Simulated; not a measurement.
**Ca4IrO6 (R-3c): which magnetic order lies lowest**

Aim: at the geometry relaxed with parallel moments, start Ca4IrO6 (R-3c) in several magnetic orders and compare their energies.

Program: an electronic-structure code. Level of theory: DFT r²SCAN, scalar-relativistic, plane waves, PAW. These are calculated values, not measurements.

## 1. Starting point

The structure is trigonal, space group R-3c (No. 167). Conventional cell: a = 9.320 Å, b = 9.320 Å, c = 11.139 Å, α = 90.00°, β = 90.00°, γ = 120.00°. Ca (site symmetry 2) is surrounded by 8 O at 2.39 to 2.73 Å. Around Ca (site symmetry 32) lie 6 O at 2.32 Å. Ir (site symmetry -3) is surrounded by 6 O at 2.02 Å. O (site symmetry 1) has 1 Ir at 2.02 Å and 5 Ca at 2.32 to 2.73 Å as nearest neighbours.

As a file:

```xyz
22
Lattice="4.6601 2.6905 3.7130 -4.6601 2.6905 3.7130 0.0000 -5.3811 3.7130" Properties=species:S:1:pos:R:3 pbc="T T T"
Ca    1.2906    2.6905    6.4978
Ca   -2.9754   -0.2276    6.4978
Ca    1.6848   -2.4630    6.4978
Ca   -1.2906   -2.6905    4.6413
Ca    2.9754    0.2276    4.6413
Ca   -1.6848    2.4630    4.6413
Ca    0.0000    0.0000    2.7848
Ca    0.0000    0.0000    8.3543
Ir    0.0000    0.0000    0.0000
Ir    0.0000    0.0000    5.5695
O     3.0205    2.9482    4.8725
O    -4.0635    1.1418    4.8725
O     1.0429   -4.0899    4.8725
O     1.0429   -1.2911    4.4100
O    -1.6396   -0.2576    4.4100
O     0.5967    1.5488    4.4100
O    -3.0205   -2.9482    6.2666
O     4.0635   -1.1418    6.2666
O    -1.0429    4.0899    6.2666
O    -1.0429    1.2911    6.7291
O     1.6396    0.2576    6.7291
O    -0.5967   -1.5488    6.7291
```

An earlier run at r²SCAN left this cell at 12.697 Å³/atom and 0.02 GPa (4×4×4 mesh).

## 2. Antiferromagnetic, in the cell as typed

File input.yaml:

```yaml
crystal:
  lattice:
    - [4.660140397, 2.6905333126, 3.713031104]
    - [-4.660140397, 2.6905333126, 3.713031104]
    - [0.0, -5.3810666253, 3.7130311039]
  atoms:
    - { symbol: Ca, position: [0.8884732296, 0.6115267704, 0.25] }
    - { symbol: Ca, position: [0.25, 0.8884732296, 0.6115267704] }
    - { symbol: Ca, position: [0.6115267704, 0.25, 0.8884732296] }
    - { symbol: Ca, position: [0.1115267704, 0.3884732296, 0.75] }
    - { symbol: Ca, position: [0.75, 0.1115267704, 0.3884732296] }
    - { symbol: Ca, position: [0.3884732296, 0.75, 0.1115267704] }
    - { symbol: Ca, position: [0.25, 0.25, 0.25] }
    - { symbol: Ca, position: [0.75, 0.75, 0.75] }
    - { symbol: Ir, position: [0.0, 0.0, 0.0], spin: 1.0 }
    - { symbol: Ir, position: [0.5, 0.5, 0.5], spin: -1.0 }
    - { symbol: O, position: [0.944133414, 0.2959738224, 0.0721745102] }
    - { symbol: O, position: [0.0721745102, 0.944133414, 0.2959738224] }
    - { symbol: O, position: [0.2959738224, 0.0721745102, 0.944133414] }
    - { symbol: O, position: [0.4278254898, 0.2040261776, 0.555866586] }
    - { symbol: O, position: [0.2040261776, 0.555866586, 0.4278254898] }
    - { symbol: O, position: [0.555866586, 0.4278254898, 0.2040261776] }
    - { symbol: O, position: [0.055866586, 0.7040261776, 0.9278254898] }
    - { symbol: O, position: [0.9278254898, 0.055866586, 0.7040261776] }
    - { symbol: O, position: [0.7040261776, 0.9278254898, 0.055866586] }
    - { symbol: O, position: [0.5721745102, 0.7959738224, 0.444133414] }
    - { symbol: O, position: [0.7959738224, 0.444133414, 0.5721745102] }
    - { symbol: O, position: [0.444133414, 0.5721745102, 0.7959738224] }
basis:
  ecutwfc: 500
  ecutrho_ratio: 4
kpoints:
  mp_grid: { grid: [4, 4, 4] }
hamiltonian:
  xc: r2scan
scf:
  occupations: { method: gaussian, width: 0.05 }
  lower_state_search: "off"
output:
  forces: true
  stress: true
  eigenvalues: true
  populations: true
magnetization:
  spin_polarized: true
```

Launch:

```sh
> dft run input.yaml --threads 8 --pin off --max-ram 22528MiB --backend cpu --events-out ev --progress --plain --runs-dir out
```

The program printed (excerpt; [...] marks lines left out):

```text
Warning: RAYON_NUM_THREADS=8 ignored (pool sized by the plan → 8); use --threads N
[...]
Pseudopotentials: kind: paw
Pseudopotential: Ca, paw, valence charge 10, recommended cutoff 500 eV (meta_gga), Ca.paw
Pseudopotential: Ir, paw, valence charge 17, recommended cutoff 500 eV (meta_gga), Ir.paw
Pseudopotential: O, paw, valence charge 6, recommended cutoff 500 eV (meta_gga), O.paw
Functional definition: r2SCAN
[...]
Crystal: 22 atoms, lattice volume = 279.330 Å³
Basis set: ecut = 500 eV, 7063 PW (Γ), exchange–correlation on 192×192×192 points (64 copies of the dense FFT grid, shifted against one another)
Bands: 116, of which v1, the nominal top of the filled ones, is band 93 counted from 1 (92 counted from 0)
Symmetry: 6 space group operations
Space group: R-3 (ITA 148), of the structure as read, at distance tolerance 6.5e-5 Å
Magnetic group: BNS 167.107 (UNI 1337), of the structure as read, at distance tolerance 6.5e-5 Å
k-points: 14 of 64
[...]
Starting moments: Σ|m| = 2 μB on 2 of 22 sites
Starting magnetic order: altermagnet, g-wave, bulk spin-momentum locking; spin-degenerate planes through Γ normal to [0 1 -1], [1 -1 0], [1 0 -1] of the run's lattice
[...]
SCF iter   1: F=-45274.888426 eV  HF=-45329.378013 eV  |F-HF|=5.45e1  |Δ(HF+E_count)|=         —  Δρ=5.52e-2 (↑5.52e-2 ↓5.52e-2)  dr2=6.24e1  dr2_τ=6.27e-1  dr2_m=2.85e-1  M=0.000 μB ∫|m|=1.855 μB  β_m=0.30  ethr=3.10e-3  ⟨swp⟩=8.3  Hψ=15814  notcnv=0  defer=181
[...]
Fermi energy:    10.663509 eV
[...]
--- Forces (eV/Å), atoms counted from 1 ---
  atom   1  Ca     0.00248920     0.00000613     0.00000339
  atom   2  Ca    -0.00124991     0.00215265     0.00000339
  atom   3  Ca    -0.00123929    -0.00215878     0.00000339
  atom   4  Ca    -0.00248920    -0.00000613    -0.00000339
  atom   5  Ca     0.00124991    -0.00215265    -0.00000339
  atom   6  Ca     0.00123929     0.00215878    -0.00000339
  atom   7  Ca     0.00000000     0.00000000    -0.00001309
  atom   8  Ca    -0.00000000    -0.00000000     0.00001309
[...]
--- Stress (GPa, compression-positive) ---
       -0.001685       0.000000      -0.000000
       -0.000000      -0.001685      -0.000000
        0.000000      -0.000000       0.119621
  P = ⅓ Tr σ = 0.0388 GPa (0.388 kbar)
--- Band table (eV; the first three rows and the last of 28) ---
[...]
--- Löwdin populations: 22 sites ---
  site symbol       q [e]    m [muB]
     0     Ca      8.3133    -0.0000
     1     Ca      8.3133    -0.0000
     2     Ca      8.3133    -0.0000
     3     Ca      8.3133    -0.0000
     4     Ca      8.3133    -0.0000
     5     Ca      8.3133    -0.0000
     6     Ca      8.3245    -0.0000
     7     Ca      8.3245    -0.0000
     8     Ir     15.6959     0.5219
     9     Ir     15.6959    -0.5219
    10      O      7.1286     0.0537
    11      O      7.1286     0.0537
    12      O      7.1286     0.0537
    13      O      7.1286    -0.0537
    14      O      7.1286    -0.0537
    15      O      7.1286    -0.0537
    16      O      7.1286     0.0537
    17      O      7.1286     0.0537
    18      O      7.1286     0.0537
    19      O      7.1286    -0.0537
    20      O      7.1286    -0.0537
    21      O      7.1286    -0.0537
  spilling = 0.013636 (of n_electrons = 186.000000)
```

It took 11 s on 8 threads of AMD EPYC 9R45 (Zen 5), shared host; peak memory 2.8 GiB.

Result: volume 12.697 Å³/atom, pressure 0.04 GPa, no gap, moments in the atoms' spheres Ir 0.40, -0.40 μB.

In this order, neighbours among magnetic atoms: 0 of 8 parallel, 6 of 6 parallel (shell by shell, nearest first).

## 3. No spin polarisation

Changes to input.yaml since step 2:

```diff
@@ -14,4 +14,4 @@
     - { symbol: Ca, position: [0.75, 0.75, 0.75] }
-    - { symbol: Ir, position: [0.0, 0.0, 0.0], spin: 1.0 }
-    - { symbol: Ir, position: [0.5, 0.5, 0.5], spin: -1.0 }
+    - { symbol: Ir, position: [0.0, 0.0, 0.0] }
+    - { symbol: Ir, position: [0.5, 0.5, 0.5] }
     - { symbol: O, position: [0.944133414, 0.2959738224, 0.0721745102] }
@@ -37,3 +37,2 @@
   occupations: { method: gaussian, width: 0.05 }
-  lower_state_search: "off"
 output:
@@ -42,4 +41 @@
   eigenvalues: true
-  populations: true
-magnetization:
-  spin_polarized: true
```

Launch:

```sh
> dft run input.yaml --threads 8 --pin off --max-ram 22528MiB --backend cpu --events-out ev --progress --plain --runs-dir out
```

The program printed (excerpt; [...] marks lines left out):

```text
Warning: RAYON_NUM_THREADS=8 ignored (pool sized by the plan → 8); use --threads N
[...]
[... 5 set-up lines as earlier in the session ...]
[...]
Crystal: 22 atoms, lattice volume = 279.330 Å³
Basis set: ecut = 500 eV, 7063 PW (Γ), exchange–correlation on 192×192×192 points (64 copies of the dense FFT grid, shifted against one another)
Bands: 115, of which v1, the nominal top of the filled ones, is band 93 counted from 1 (92 counted from 0)
Symmetry: 12 space group operations
Space group: R-3c (ITA 167), of the structure as read, at distance tolerance 6.5e-5 Å
k-points: 13 of 64
[...]
SCF converged after 9 iterations
Free energy (F): -45319.533570 eV
[...]
E sigma→0 (E₀):  -45319.524357 eV
Entropy (-TS):   -0.018427 eV (-0.838 meV/atom)
Fermi energy:    10.509960 eV
[...]
--- Forces (eV/Å), atoms counted from 1 ---
  atom   1  Ca    -0.00324790     0.00000000     0.00000000
  atom   2  Ca     0.00162395    -0.00281277    -0.00000000
  atom   3  Ca     0.00162395     0.00281277     0.00000000
  atom   4  Ca     0.00324790     0.00000000     0.00000000
  atom   5  Ca    -0.00162395     0.00281277     0.00000000
  atom   6  Ca    -0.00162395    -0.00281277    -0.00000000
  atom   7  Ca    -0.00000000     0.00000000     0.00000000
  atom   8  Ca     0.00000000     0.00000000     0.00000000
[...]
--- Stress (GPa, compression-positive) ---
       -0.255844       0.000000      -0.000000
       -0.000000      -0.255844      -0.000000
       -0.000000      -0.000000       0.177551
  P = ⅓ Tr σ = -0.1114 GPa (-1.114 kbar)
--- Band table (eV; the first three rows and the last of 13) ---
[...]
```

It took 2.8 s on 8 threads of AMD EPYC 9R45 (Zen 5), shared host; peak memory 2.4 GiB.

This gives: volume 12.697 Å³/atom, pressure -0.11 GPa, no gap.

## 4. Comparison

```
                                  order  above the lowest (meV/atom)  largest moment (μB)  pressure (GPa)  gap on the mesh (eV)  order kept
                          ferromagnetic                          0.0                 0.45             0.0                  0.00         yes
antiferromagnetic, in the cell as typed                          5.2                 0.40             0.0                  0.00         yes
                   no spin polarisation                          8.9                 0.00            -0.1                  0.00         yes
```

The first row is the run of the earlier session that started with parallel moments (-2059.9872 eV/atom).

The work goes on in this order: antiferromagnetic, in the cell as typed, as the task asked, though it isn't the lowest.

## 5. Seeking zero pressure in the chosen order

Changes to input.yaml since step 3:

```diff
@@ -14,4 +14,4 @@
     - { symbol: Ca, position: [0.75, 0.75, 0.75] }
-    - { symbol: Ir, position: [0.0, 0.0, 0.0] }
-    - { symbol: Ir, position: [0.5, 0.5, 0.5] }
+    - { symbol: Ir, position: [0.0, 0.0, 0.0], spin: 0.44 }
+    - { symbol: Ir, position: [0.5, 0.5, 0.5], spin: -0.44 }
     - { symbol: O, position: [0.944133414, 0.2959738224, 0.0721745102] }
@@ -41 +41,14 @@
   eigenvalues: true
+  populations: true
+magnetization:
+  spin_polarized: true
+relax:
+  f_tol: 0.01
+  max_steps: 30
+  cell: { stress_tol: 0.05 }
+checkpoint:
+  read: start.run
+  write: ck
+  compress: false
+  write_wavefunctions: false
+  write_every: 100000
```

start.run is the folder with the converged state of an earlier run on this cell.

Launch:

```sh
> dft run input.yaml --threads 8 --pin off --max-ram 22528MiB --backend cpu --events-out ev --progress --plain --runs-dir out
```

The program printed (excerpt; [...] marks lines left out):

```text
Warning: checkpoint.read: spin seed differs: saved 949433d998b6…, current dff021b07a34…; the loaded state replaces the seed-built initial guess (but the starting_ns of a DFT+U solve that opens without the state's occupation matrices), so the run may converge into the producing seed's [...]
Warning: RAYON_NUM_THREADS=8 ignored (pool sized by the plan → 8); use --threads N
[...]
[... 5 set-up lines as earlier in the session ...]
[...]
Crystal: 22 atoms, lattice volume = 279.330 Å³
Basis set: ecut = 500 eV, 7063 PW (Γ), exchange–correlation on 192×192×192 points (64 copies of the dense FFT grid, shifted against one another)
Bands: 116, of which v1, the nominal top of the filled ones, is band 93 counted from 1 (92 counted from 0)
[... 1 set-up line as earlier in the session ...]
[...]
    - { symbol: O, position: [0.5723237992610194, 0.7960020342542706, 0.4443898823642789] }
    - { symbol: O, position: [0.7960020342542706, 0.4443898823642789, 0.5723237992610193] }
    - { symbol: O, position: [0.4443898823642788, 0.5723237992610193, 0.7960020342542706] }
--- Löwdin populations: 22 sites ---
  site symbol       q [e]    m [muB]
     0     Ca      8.3133    -0.0000
     1     Ca      8.3133    -0.0000
     2     Ca      8.3133    -0.0000
     3     Ca      8.3133    -0.0000
     4     Ca      8.3133    -0.0000
     5     Ca      8.3133    -0.0000
     6     Ca      8.3244     0.0000
     7     Ca      8.3244     0.0000
     8     Ir     15.6959     0.5220
     9     Ir     15.6959    -0.5221
    10      O      7.1286     0.0537
    11      O      7.1286     0.0537
    12      O      7.1286     0.0537
    13      O      7.1286    -0.0537
    14      O      7.1286    -0.0537
    15      O      7.1286    -0.0537
    16      O      7.1286     0.0537
    17      O      7.1286     0.0537
    18      O      7.1286     0.0537
    19      O      7.1286    -0.0537
    20      O      7.1286    -0.0537
    21      O      7.1286    -0.0537
  spilling = 0.013633 (of n_electrons = 186.000000)
```

Run time: 17 s. Hardware: 8 threads of AMD EPYC 9R45 (Zen 5), shared host; peak memory 2.8 GiB.

The steps of the relaxation:

```
step  energy from step 1 (meV/atom)  largest force component (eV/Å)  pressure (GPa)  volume (Å³/atom)
   1                            0.0                           0.019            0.04            12.697
   2                            0.0                           0.003           -0.01            12.702
   3                            0.0                           0.003           -0.01            12.702
```

Step 1 is the start. Step 3 repeats the geometry before it on a plane-wave basis chosen anew for the final cell, which leaves the energy as it was. The run keeps the 6 symmetry operations that it found, so it can't reach a distortion that breaks them.

Read off: volume 12.702 Å³/atom, pressure -0.01 GPa, no gap, moments in the atoms' spheres Ir 0.40, -0.40 μB.

## 6. Outcome

| quantity | value |
| --- | --- |
| orders tried | 3 |
| lowest | ferromagnetic |
| largest moment there | 0.45 μB |
| next above it | antiferromagnetic, in the cell as typed, 5.2 meV/atom |
| volume in the chosen order | 12.70 Å³/atom at -0.01 GPa |

In words: Of the orders that kept their pattern, the lowest is: ferromagnetic. The next lies 5.2 meV/atom higher. Only these orders were tried, at zero temperature; the one found in experiment may not be among them. Spin–orbit coupling is left out, though the cell holds Ir; in elements this heavy it can shift levels and gaps by tenths of an eV.
